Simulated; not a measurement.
TePb2Se under changes of volume

One of the cells (32.076 Å³/atom); the others are scaled copies at fixed shape and fractional positions:

```xyz
4
Lattice="2.2471 1.2974 7.3350 -2.2471 1.2974 7.3350 0.0000 -2.5947 7.3350" Properties=species:S:1:pos:R:3 pbc="T T T"
Pb    0.0000    0.0000    5.6179
Pb    0.0000    0.0000   16.3871
Te    0.0000    0.0000   11.0025
Se    0.0000    0.0000    0.0000
```

The cell comes from a database or a generator and needn't be the stable form of this composition.

```yaml
Program: an electronic-structure code
Functional: PBE
Potentials_or_basis: built-in PAW
Cutoff: "420 eV (not typed: the program's choice for these potentials)"
k_mesh: 7 × 7 × 7
Occupations: fermi-dirac, width 0.05 eV
Spin: no spin polarisation
```

```csv
volume (Å³/atom),energy over the lowest point (meV/atom),pressure (GPa),gap on the mesh (eV),largest force (eV/Å)
30.151,28.68,4.0,0.49,0.039
30.793,15.15,2.8,0.55,0.030
31.434,6.16,1.7,0.60,0.021
32.076,1.25,0.8,0.65,0.014
32.717,0.00,-0.1,0.69,0.007
33.359,?,?,?,?
34.000,7.02,-1.6,0.77,0.006
```

Task: What does the run at 33.359 Å³/atom give?

Result: Energy over the lowest point 2.04 meV/atom; pressure -0.9 GPa; gap on the mesh 0.74 eV; largest force 0.000 eV/Å.

Worked out: A Birch-Murnaghan fit of order 3 (a polynomial in V^(-2/3)) to the other rows has its minimum at 32.63 Å³/atom with B0 = V·E''(V) = 42 GPa and B' = 4.4 at fixed shape and positions, which overstates the stiffness. It gives 2.03 meV/atom at 33.359 Å³/atom, against the run's 2.04, and -dE/dV = -0.9 GPa, against -0.9. A straight line through the other rows of the gap, of slope 2.31 eV per unit of ln V (its deformation potential), gives 0.73 eV, against the run's 0.74.

Energies are extrapolated to zero smearing.

Caveats: odd divisions of the mesh miss points on the zone boundary, where band edges often lie, so the gap on the mesh can be too wide; spin-orbit coupling is left out, which as a rule narrows the gap of such compounds by several tenths of an eV.

A mesh can miss the band edges.

Time and hardware: 7 timed runs behind this (PBE single point; inputs of 4 atoms) took 4.9 to 5.5 s of wall time each (median 5 s), on 2 threads of Arm Neoverse V2. Launch command: `dft run input.yaml --threads 2 --pin off --max-ram 5120MiB --backend cpu --events-out ev --progress --plain --runs-dir out`. The hosts were shared with other jobs. The program was a development build.
